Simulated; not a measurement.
# CdTe: a listed cell, distorted in several ways, part 2 of 2

How do energy, forces, pressure and gap of CdTe change under random distortions, further strains and shifts, swapped elements, other functionals? Each case is one self-consistent run.

DFT PBEsol, scalar-relativistic, plane waves, PAW. The steps go on from the part before.

**6. One element swapped, cell strained: Cd → Mg**

The COD entry's cell or inner coordinates are ideal or old and differ from later refinements, so a difference from it is no clean test against experiment.

File input.yaml:

```yaml
crystal:
  lattice:
    - [0.0, 3.1056614341, 3.1056614341]
    - [3.1056614341, 0.0, 3.1056614341]
    - [3.1056614341, 3.1056614341, 0.0]
  atoms:
    - { symbol: Mg, position: [0.0, 0.0, 0.0] }
    - { symbol: Te, position: [0.75, 0.75, 0.75] }
basis:
  ecutwfc: 420
kpoints:
  mp_grid: { grid: [6, 6, 6] }
hamiltonian:
  xc: pbesol
scf:
  occupations: { method: gaussian, width: 0.02 }
output:
  forces: true
  stress: true
  eigenvalues: true
```

Command:

```console
> dft run input.yaml --threads 1 --pin off --max-ram 1331MiB --backend cpu --events-out ev --progress --plain --runs-dir out
```

The program printed, cut to the lines that bear on the results:

```text
Warning: RAYON_NUM_THREADS=1 ignored (pool sized by the plan → 1); use --threads N
[...]
Pseudopotentials: kind: paw
Pseudopotential: Mg, paw, valence charge 10, recommended cutoff 420 eV (normal), Mg.paw
Pseudopotential: Te, paw, valence charge 16, recommended cutoff 420 eV (normal), Te.paw
Functional definition: PBEsol
[...]
Crystal: 2 atoms, lattice volume = 59.909 Å³
Basis set: ecut = 420 eV, 1211 PW (Γ), exchange–correlation on 60×60×60 points (8 copies of the dense FFT grid, shifted against one another)
Bands: 17, of which v1, the nominal top of the filled ones, is band 13 counted from 1 (12 counted from 0)
Symmetry: 24 space group operations
Space group: F-43m (ITA 216), of the structure as read, at distance tolerance 3.9e-5 Å
k-points: 16 of 216 (time reversal used)
[...]
SCF iter   1: F=—  HF=-8815.119048 eV  |F-HF|=—  |Δ(HF+E_count)|=         —  Δρ=2.15e-3  dr2=2.92e-3  ethr=1.77e-3  ⟨swp⟩=6.1  Hψ=1494  notcnv=0
[...]
SCF iter   6: F=-8815.116805 eV  HF=-8815.116805 eV  |F-HF|=7.07e-9  |Δ(HF+E_count)|=   1.23e-7  Δρ=6.42e-6  dr2=1.84e-8  ethr=3.85e-10  ⟨swp⟩=5.9  Hψ=1104  notcnv=0
[...]
SCF converged after 6 iterations
Free energy (F): -8815.116805 eV
[...]
E sigma→0 (E₀):  -8815.116805 eV
Fermi energy:    6.682868 eV
[...]
--- Forces (eV/Å), atoms counted from 1 ---
  atom   1  Mg    -0.00000000     0.00000000     0.00000000
  atom   2  Te    -0.00000000     0.00000000    -0.00000000
[...]
--- Stress (GPa, compression-positive) ---
        4.895637      -0.000000       0.000000
       -0.000000       4.895637       0.000000
       -0.000000       0.000000       4.895637
  P = ⅓ Tr σ = 4.8956 GPa (48.956 kbar)
--- Band table (eV; the first three rows and the last of 16) ---
  k-point 0: bands = ["-69.0917", "-36.0363", "-36.0363", "-36.0363", "-29.6968", "-29.6968", "-29.6968", "-29.6848", "-29.6848", "-5.2585", "5.4147", "5.4147", "5.4147", "8.2508", "11.0184", "11.0184", "11.0184"]
[...]
```

Wall time 3.6 s (1 thread of an x86-64 CPU, shared host); peak memory 0.33 GiB.

**7. Random moves and strain, cell strained**

The change: strain xx, yy, zz, yz, xz, xy = +1.0, +0.4, +2.2, +0.4, +0.8, -0.2 %; atoms moved by 0.10 Å root mean square, at most 0.10 Å.

File input.yaml:

```yaml
crystal:
  lattice:
    - [0.02067225, 3.23240275, 3.28868255]
    - [3.26214515, 0.0073074, 3.3020474]
    - [3.2295503, 3.21317275, 0.03990225]
  atoms:
    - { symbol: Cd, position: [0.013525741, 0.0056786271, -0.0265429017] }
    - { symbol: Te, position: [0.736474259, 0.7443213729, 0.7765429017] }
basis:
  ecutwfc: 420
kpoints:
  mp_grid: { grid: [8, 8, 8] }
hamiltonian:
  xc: pbesol
scf:
  occupations: { method: gaussian, width: 0.02 }
output:
  forces: true
  stress: true
  eigenvalues: true
```

Command:

```console
> dft run input.yaml --threads 1 --pin off --max-ram 1331MiB --backend cpu --events-out ev --progress --plain --runs-dir out
```

The program printed, cut to the lines that bear on the results:

```text
Warning: RAYON_NUM_THREADS=1 ignored (pool sized by the plan → 1); use --threads N
[...]
[... 4 set-up lines as earlier in the session ...]
[...]
Crystal: 2 atoms, lattice volume = 68.224 Å³
Basis set: ecut = 420 eV, 1355 PW (Γ), exchange–correlation on 64×64×64 points (8 copies of the dense FFT grid, shifted against one another)
Bands: 22, of which v1, the nominal top of the filled ones, is band 18 counted from 1 (17 counted from 0)
Symmetry: 1 space group operations
Space group: P1 (ITA 1), of the structure as read, at distance tolerance 4.1e-5 Å
k-points: 260 of 512 (time reversal used)
[...]
SCF iter   1: F=—  HF=-15086.283468 eV  |F-HF|=—  |Δ(HF+E_count)|=         —  Δρ=3.87e-3  dr2=1.33e-2  ethr=1.77e-3  ⟨swp⟩=6.2  Hψ=27423  notcnv=0
[...]
SCF iter   6: F=-15086.279460 eV  HF=-15086.279460 eV  |F-HF|=5.74e-9  |Δ(HF+E_count)|=   2.08e-7  Δρ=7.08e-6  dr2=3.53e-8  ethr=2.78e-10  ⟨swp⟩=6.5  Hψ=26208  notcnv=0
[...]
SCF converged after 6 iterations
Free energy (F): -15086.279460 eV
[...]
E sigma→0 (E₀):  -15086.279460 eV
Fermi energy:    7.687111 eV
[...]
--- Forces (eV/Å), atoms counted from 1 ---
  atom   1  Cd     0.45264064     0.07115761    -0.44287975
  atom   2  Te    -0.45260387    -0.07114984     0.44284237
[...]
--- Stress (GPa, compression-positive) ---
        0.345220      -1.378093       0.026260
       -1.378093       0.639024       1.319034
        0.026260       1.319034       0.155572
  P = ⅓ Tr σ = 0.3799 GPa (3.799 kbar)
--- Band table (eV; the first three rows and the last of 260) ---
  k-point 0: bands = ["-94.7267", "-55.8244", "-55.8186", "-55.8158", "-28.7116", "-28.7086", "-28.6727", "-28.6671", "-28.6632", "-3.9430", "-1.0477", "-1.0183", "-0.8787", "-0.7216", "-0.7177", "7.1473", "7.2077", "7.4358", "7.9384", "11.8204", "11.9054", "11.9923"]
[...]
```

It took 64 s on 1 thread of an x86-64 CPU, shared host; peak memory 0.64 GiB.

**8. One element swapped, cell strained: Te → S, first probe**

The change: S takes all sites of Te, and lengths are scaled by 0.930 as a first guess of the size; strain xx, yy, zz, yz, xz, xy = +4.3, +4.3, +4.3, +0.0, +0.0, +0.0 %.

File input.yaml:

```yaml
crystal:
  lattice:
    - [0.0, 3.1073021214, 3.1073021214]
    - [3.1073021214, 0.0, 3.1073021214]
    - [3.1073021214, 3.1073021214, 0.0]
  atoms:
    - { symbol: Cd, position: [0.0, 0.0, 0.0] }
    - { symbol: S, position: [0.75, 0.75, 0.75] }
basis:
  ecutwfc: 420
kpoints:
  mp_grid: { grid: [6, 6, 6] }
hamiltonian:
  xc: pbesol
scf:
  occupations: { method: gaussian, width: 0.1 }
output:
  forces: true
  stress: true
  eigenvalues: true
```

Command:

```console
> dft run input.yaml --threads 1 --pin off --max-ram 1331MiB --backend cpu --events-out ev --progress --plain --runs-dir out
```

The program printed, cut to the lines that bear on the results:

```text
[...]
SCF converged after 6 iterations
Free energy (F): -9069.917677 eV
[...]
E sigma→0 (E₀):  -9069.917677 eV
Entropy (-TS):   -0.000000 eV (-0.000 meV/atom)
Fermi energy:    4.720048 eV
[...]
--- Forces (eV/Å), atoms counted from 1 ---
  atom   1  Cd    -0.00000000     0.00000000     0.00000000
  atom   2  S      0.00000000    -0.00000000    -0.00000000
[...]
--- Stress (GPa, compression-positive) ---
       -7.622556      -0.000000      -0.000000
       -0.000000      -7.622556       0.000000
       -0.000000       0.000000      -7.622556
  P = ⅓ Tr σ = -7.6226 GPa (-76.226 kbar)
--- Band table (eV; the first three rows and the last of 16) ---
  k-point 0: bands = ["-96.5657", "-57.6650", "-57.6650", "-57.6650", "-6.9800", "-2.8207", "-2.8207", "-2.8207", "-2.5483", "-2.5483", "4.4119", "4.4119", "4.4119", "5.0107", "10.7926", "10.7926", "10.7926"]
[...]
```

Wall time 3.4 s (1 thread of an x86-64 CPU, shared host); peak memory 0.33 GiB.

**9. One element swapped, cell strained: Te → S**

Changes to input.yaml since step 8:

```diff
@@ -11,3 +11,3 @@
 kpoints:
-  mp_grid: { grid: [6, 6, 6] }
+  mp_grid: { grid: [10, 10, 10] }
 hamiltonian:
@@ -15,3 +15,3 @@
 scf:
-  occupations: { method: gaussian, width: 0.1 }
+  occupations: { method: gaussian, width: 0.02 }
 output:
```

Command:

```console
> dft run input.yaml --threads 1 --pin off --max-ram 1331MiB --backend cpu --events-out ev --progress --plain --runs-dir out
```

The program printed, cut to the lines that bear on the results:

```text
Warning: RAYON_NUM_THREADS=1 ignored (pool sized by the plan → 1); use --threads N
[...]
[... 2 set-up lines as earlier in the session ...]
Pseudopotential: S, paw, valence charge 6, recommended cutoff 420 eV (normal), S.paw
[... 1 set-up line as earlier in the session ...]
[...]
Crystal: 2 atoms, lattice volume = 60.004 Å³
Basis set: ecut = 420 eV, 1211 PW (Γ), exchange–correlation on 60×60×60 points (8 copies of the dense FFT grid, shifted against one another)
Bands: 17, of which v1, the nominal top of the filled ones, is band 13 counted from 1 (12 counted from 0)
[... 2 set-up lines as earlier in the session ...]
k-points: 47 of 1000 (time reversal used)
[...]
SCF iter   1: F=—  HF=-9069.927674 eV  |F-HF|=—  |Δ(HF+E_count)|=         —  Δρ=5.24e-3  dr2=2.60e-2  ethr=1.77e-3  ⟨swp⟩=5.9  Hψ=4021  notcnv=0
[...]
SCF iter   6: F=-9069.920241 eV  HF=-9069.920241 eV  |F-HF|=9.91e-9  |Δ(HF+E_count)|=   3.34e-7  Δρ=2.91e-6  dr2=4.08e-9  ethr=3.31e-10  ⟨swp⟩=2.0  Hψ=2801  notcnv=0
[...]
SCF converged after 6 iterations
Free energy (F): -9069.920241 eV
[...]
E sigma→0 (E₀):  -9069.920241 eV
Fermi energy:    4.709494 eV
[...]
--- Forces (eV/Å), atoms counted from 1 ---
  atom   1  Cd    -0.00000000     0.00000000    -0.00000000
  atom   2  S      0.00000000    -0.00000000     0.00000000
[...]
--- Stress (GPa, compression-positive) ---
       -7.623428       0.000000      -0.000000
        0.000000      -7.623428       0.000000
       -0.000000       0.000000      -7.623428
  P = ⅓ Tr σ = -7.6234 GPa (-76.234 kbar)
--- Band table (eV; the first three rows and the last of 47) ---
  k-point 0: bands = ["-96.5652", "-57.6644", "-57.6644", "-57.6644", "-6.9837", "-2.8203", "-2.8203", "-2.8203", "-2.5476", "-2.5476", "4.4087", "4.4087", "4.4087", "5.0096", "10.7918", "10.7918", "10.7918"]
[...]
```

It took 8.4 s on 1 thread of an x86-64 CPU, shared host; peak memory 0.38 GiB.

**10. Results**

What follows sums up all 2 parts.

```
step                                         case  energy (meV/atom)  pressure (GPa)  largest force (eV/Å)  gap on the mesh (eV)
   2          functional and cell changed: r2SCAN                n/a            -2.4                  0.00                  0.94
   3               a distortion of lower symmetry               +0.0             1.5                  0.84                  0.55
   4         a distortion that keeps the symmetry              -40.3            -0.9                  0.00                  0.58
   6  one element swapped, cell strained: Cd → Mg                n/a             4.9                  0.00                  2.54
   7       random moves and strain, cell strained              -10.9             0.4                  0.64                  0.50
   9   one element swapped, cell strained: Te → S                n/a            -7.6                  0.00                  0.60
```

Energies are counted from step 3, with the smearing taken to zero. Other atoms or functionals have another zero of energy (n/a). 

What this shows: Among the distorted cells of the listed formula and level the largest force, 0.84 eV/Å, comes in step 3, shared by 2 atoms. Among the distorted cells of the listed formula and level the gap runs from 0.50 eV to 0.58 eV. These runs have no spin-orbit coupling; with Te it would split and shift bands.

These are semilocal Kohn-Sham gaps, which aren't the measured quantity. Such gaps usually fall short of the measured ones; spin-orbit coupling, left out here, narrows gaps with Te, so the two errors partly cancel.
